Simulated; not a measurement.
**H2Se (singlet): one geometry, many settings at distance Se1–H3 = 1.618 Å**

Aim: run H2Se (singlet) at one geometry under a spread of methods and options, and see what each costs and gives.

Computed with an electronic-structure code, Gaussian basis. Level: the settings change from run to run.

17 further runs of the same task are left out: 16 that didn't finish, 1 set aside as unsound or not needed. Runs told in other sessions of the task aren't counted.

## Step 1: The geometry

The geometry derives from a PBE0/def2-TZVP stationary point (not a proven minimum). One bond is set to the value named and the two fragments are kept rigid. No spin-orbit coupling is included. The filled d shell of Se may be among the frozen orbitals whatever the setting's name suggests.

3 atoms, charge 0, spin multiplicity 1.

Atoms are counted from 1 here; the program's logs count them from 0.

Bond lengths: Se1–H2 1.467 Å, Se1–H3 1.618 Å. Angles: H2–Se1–H3 91.2°.

Geometry (Å):

```xyz
3

Se    0.00000   -0.02687   -0.00134
H     0.00000    0.99963   -1.04913
H     0.00000    1.10542    1.15444
```

## Step 2: MP2 on UHF/STO-3G

The input, in.yaml:

```yaml
crystal:
  periodic: [false, false, false]
  atoms:
    - {symbol: Se, position_ang: [0.000000, -0.026871, -0.001344]}
    - {symbol: H, position_ang: [0.000000, 0.999627, -1.049134]}
    - {symbol: H, position_ang: [0.000000, 1.105417, 1.154444]}
basis:
  gaussian: {orbitals: STO-3G}
magnetization: {spin_polarized: true, initial_magnetization: 0}
correlation: {method: mp2, electrons: valence}
```

Started as:

```sh
$ dft run in.yaml --threads 1 --pin off --events-out ev --progress --plain --max-ram 2393MiB
```

What it wrote:

```text
Functional definition: HF
  name "HF"
  cite "Fock, Z. Phys. 61, 126 (1930) doi:10.1007/BF01340294"
  parent pbe
  exchange = exact_x
  correlation = 0
200 factors; integrals over basis functions are off by at most 1.2e-5 eV
mean field evaluation 1: about -64617.7046 eV, gradient 7.2e0 eV
mean field evaluation 2: about -64617.7046 eV, gradient 7.3e0 eV
mean field evaluation 4: about -64618.2666 eV, gradient 7.8e-2 eV
mean field evaluation 8: about -64618.2663 eV, gradient 3.1e-6 eV
mean field -64618.26633239 eV, -2374.6774878811 hartree, gradient 3.1e-6 eV, S^2 0.000000; 0 other end points of the search recorded, 0 dependent functions left out
9 core orbitals not correlated: weight in the atoms' cores, before any rotation towards them, 1.000 or more for the frozen orbitals, at most 0.000 for the correlated occupied ones
reference -64618.26633239 eV, -2374.6774878811 hartree; 9, 9 occupied and 2, 2 virtual orbitals, 200 factors
second order -0.81747018 eV of doubles, -0.00000000 eV of singles
Total energy: -64619.08380256 eV, -2374.7075293560 hartree
```

It took 0.09 s on 1 thread of Arm Neoverse V1, shared host.

From the report: ⟨S²⟩ of the determinant 0.000 (pure singlet: 0.00).

## Step 3: CCSDT(Q)/B on RHF/6-31G

Changes to in.yaml since step 2:

```diff
@@ -7,4 +7,5 @@
 basis:
-  gaussian: {orbitals: STO-3G}
-magnetization: {spin_polarized: true, initial_magnetization: 0}
-correlation: {method: mp2, electrons: valence}
+  gaussian: {orbitals: 6-31G}
+magnetization: {spin_polarized: false}
+correlation: {method: ccsdt_q_b, electrons: outside_noble_gas}
+accuracy: high
```

Same command.

What it wrote (excerpt; [...] marks lines left out):

```text
Functional definition: HF
  name "HF"
  cite "Fock, Z. Phys. 61, 126 (1930) doi:10.1007/BF01340294"
  parent pbe
[...]
518 factors; integrals over basis functions are off by at most 3.7e-9 eV
[...]
mean field -65324.10140272 eV, -2400.6164482838 hartree, gradient 2.4e-8 eV, S^2 0.000000; 0 other end points of the search recorded, 0 dependent functions left out
14 core orbitals not correlated: weight in the atoms' cores, before any rotation towards them, 0.999 or more for the frozen orbitals, at most 0.000 for the correlated occupied ones
reference -65324.10140272 eV, -2400.6164482838 hartree; 4, 4 occupied and 15, 15 virtual orbitals, 518 factors
second order -1.62482896 eV of doubles, -0.00000000 eV of singles
cycle   1  -1.95107575 eV  change   -3.3e-1 eV  update   5.1e-2
[...]
cycle  18  -2.14314848 eV  change  -3.3e-10 eV  update  3.4e-10
perturbative correction -0.00145360 eV, -0.0000534190 hartree
Total energy: -65326.24600481 eV, -2400.6952609569 hartree
```

It took 1.1 s on 1 thread of Arm Neoverse V1, shared host.

From the report: correlation -2.1446 eV; T1 0.008; largest double amplitude 0.08.

## Step 4: CCSD(T) on RHF/pcseg-2

Changes to in.yaml since step 3:

```diff
@@ -7,5 +7,5 @@
 basis:
-  gaussian: {orbitals: 6-31G}
+  gaussian: {orbitals: pcseg-2, fitting: {mean_field: def2-universal-jkfit}}
 magnetization: {spin_polarized: false}
-correlation: {method: ccsdt_q_b, electrons: outside_noble_gas}
-accuracy: high
+correlation: {method: ccsd_t, electrons: outside_noble_gas}
+output: {forces: true}
```

Launched as before.

What it wrote (excerpt; [...] marks lines left out):

```text
Functional definition: HF
  name "HF"
  cite "Fock, Z. Phys. 61, 126 (1930) doi:10.1007/BF01340294"
  parent pbe
[...]
302 factors; integrals over basis functions are off by at most 1.4e0 eV
[...]
mean field -65334.86802643 eV, -2401.0121144073 hartree, gradient 9.8e-7 eV, S^2 0.000000; 0 other end points of the search recorded, 0 dependent functions left out
14 core orbitals not correlated: weight in the atoms' cores, before any rotation towards them, 1.000 or more for the frozen orbitals, at most 0.000 for the correlated occupied ones
reference -65334.86802643 eV, -2401.0121144073 hartree; 4, 4 occupied and 53, 53 virtual orbitals, 302 factors
second order -4.56028361 eV of doubles, -0.00000000 eV of singles
cycle   1  -5.04050957 eV  change   -4.8e-1 eV  update   5.2e-2
[...]
cycle   9  -5.22245576 eV  change    1.9e-6 eV  update   2.5e-6
perturbative correction -0.18300288 eV, -0.0067252317 hartree
[...]
Total energy: -65340.27348507 eV, -2401.2107613481 hartree
Atom 0 at     0.000000    -0.026871    -0.001344 Å, force     0.000000     1.543510     1.660355 eV/Å
Atom 1 at     0.000000     0.999627    -1.049134 Å, force    -0.000000     0.043427    -0.003204 eV/Å
Atom 2 at     0.000000     1.105417     1.154444 Å, force    -0.000000    -1.586937    -1.657152 eV/Å
Dipole moment:     0.000000     0.155252    -0.013399 e Å
```

Wall time 1.4 s (1 thread of Arm Neoverse V1, shared host).

From the report: correlation -5.4055 eV; T1 0.010; largest double amplitude 0.04.

## Step 5: NEVPT2(2,10)/6-31G

The input, in.yaml:

```yaml
crystal:
  periodic: [false, false, false]
  atoms:
    - {symbol: Se, position_ang: [0.000000, -0.026871, -0.001344]}
    - {symbol: H, position_ang: [0.000000, 0.999627, -1.049134]}
    - {symbol: H, position_ang: [0.000000, 1.105417, 1.154444]}
basis:
  gaussian: {orbitals: 6-31G}
correlation: {method: sc_nevpt2, electrons: valence, active_space: {window: {electrons: 2, orbitals: 10}}}
```

Same command.

What it wrote:

```text
Functional definition: HF
  name "HF"
  cite "Fock, Z. Phys. 61, 126 (1930) doi:10.1007/BF01340294"
  parent pbe
  exchange = exact_x
  correlation = 0
316 factors; integrals over basis functions are off by at most 6.8e-4 eV
mean field evaluation 1: about -65323.5662 eV, gradient 1.0e1 eV
mean field evaluation 2: about -65323.5860 eV, gradient 1.0e1 eV
mean field evaluation 4: about -65324.0994 eV, gradient 1.2e0 eV
mean field evaluation 8: about -65324.1012 eV, gradient 8.2e-4 eV
mean field -65324.10122262 eV, -2400.6164416651 hartree, gradient 3.2e-6 eV, S^2 0.000000; 0 other end points of the search recorded, 0 dependent functions left out
reference -65324.10122262 eV, -2400.6164416651 hartree; 18, 18 occupied and 15, 15 virtual orbitals, 316 factors
state -65324.77030606 eV, -2400.6410300281 hartree
state -65324.77030606 eV, -2400.6410300281 hartree; corrected -65329.67410963 eV, -2400.8212414854 hartree
WARN: 5 active orbitals are nearly empty or full. The corrections depend on them more than the energy does, and are more stable in an active space without them
Total energy: -65329.67410963 eV, -2400.8212414854 hartree
```

Run time: 14 s. Hardware: 1 thread of Arm Neoverse V1, shared host.

From the report: 82 determinants; active occupations 1.95, 0.05, 0.00, 0.00, 0.00, 0.00, 0.00, 0.00, 0.00, 0.00. The report marks this result as in doubt.

## Step 6: CISD/pcseg-2

The input, in.yaml:

```yaml
crystal:
  periodic: [false, false, false]
  atoms:
    - {symbol: Se, position_ang: [0.000000, -0.026871, -0.001344]}
    - {symbol: H, position_ang: [0.000000, 0.999627, -1.049134]}
    - {symbol: H, position_ang: [0.000000, 1.105417, 1.154444]}
basis:
  gaussian: {orbitals: pcseg-2}
hamiltonian: {pseudopotentials: {relativity: scalar}}
correlation: {active_space: {ras: {orbitals: [9, 0, 53], electrons: 18, max_holes: 2, max_particles: 2}, fixed_orbitals: true}}
output: {forces: true}
```

Same command.

What it wrote (excerpt; [...] marks lines left out):

```text
Functional definition: HF
  name "HF"
  cite "Fock, Z. Phys. 61, 126 (1930) doi:10.1007/BF01340294"
  parent pbe
[...]
438 factors; integrals over basis functions are off by at most 1.4e-3 eV
[...]
mean field -65935.55056631 eV, -2423.0867905905 hartree, gradient 1.1e-6 eV, S^2 0.000000; 0 other end points of the search recorded, 0 dependent functions left out
reference -65935.55056631 eV, -2423.0867905905 hartree; 18, 18 occupied and 53, 53 virtual orbitals, 438 factors
state -65942.03253774 eV, -2423.3249986470 hartree
[...]
Total energy: -65942.03253774 eV, -2423.3249986470 hartree
Relativity: scalar
Atom 0 at     0.000000    -0.026871    -0.001344 Å, force     0.000000     2.239045     1.602519 eV/Å
Atom 1 at     0.000000     0.999627    -1.049134 Å, force     0.000000    -0.333423     0.365087 eV/Å
Atom 2 at     0.000000     1.105417     1.154444 Å, force    -0.000000    -1.905622    -1.967606 eV/Å
Dipole moment:     0.000000     0.149653    -0.013816 e Å
```

Run time: 12 s. Hardware: 1 thread of Arm Neoverse V1, shared host; peak memory 0.54 GiB.

From the report: 165,532 determinants.

## Step 7: The runs in one table

Where basis and cores are those of an earlier FCI/6-31G run (-65326.2463 eV), and the records show the same count of frozen orbitals and kind of state, the miss against it is given; a blank cell means that this couldn't be shown. † marks a result that the program doubts.

```csv
level,correlated,functions,energy (eV),from FCI (meV),time
MP2 on UHF/STO-3G,valence,20,-64619.0838,,0.09 s
CCSDT(Q)/B on RHF/6-31G,outside noble gas,33,-65326.2460,0.3,1.1 s
CCSD(T) on RHF/pcseg-2,outside noble gas,71,-65340.2735,,1.4 s
"NEVPT2(2,10)/6-31G †",valence,33,-65329.6741,,14 s
CISD/pcseg-2 (relativity set),valence,71,-65942.0325,,12 s
```

## Step 8: Results

| quantity | value |
| --- | --- |
| runs | 5 |
| quickest | MP2 on UHF/STO-3G, 0.09 s |
| slowest | NEVPT2(2,10)/6-31G †, 14 s |

Total energies in different bases, with other cores or another treatment of relativity can't be set against each other. «valence» and «outside noble gas» are the program's key words; the logs give how many orbitals each freezes, and for Ga to Kr the 3d shell needn't follow the word's plain sense. NEVPT2(2,10)/6-31G † took 156 times as long as MP2 on UHF/STO-3G; the jobs differ in more than the method.
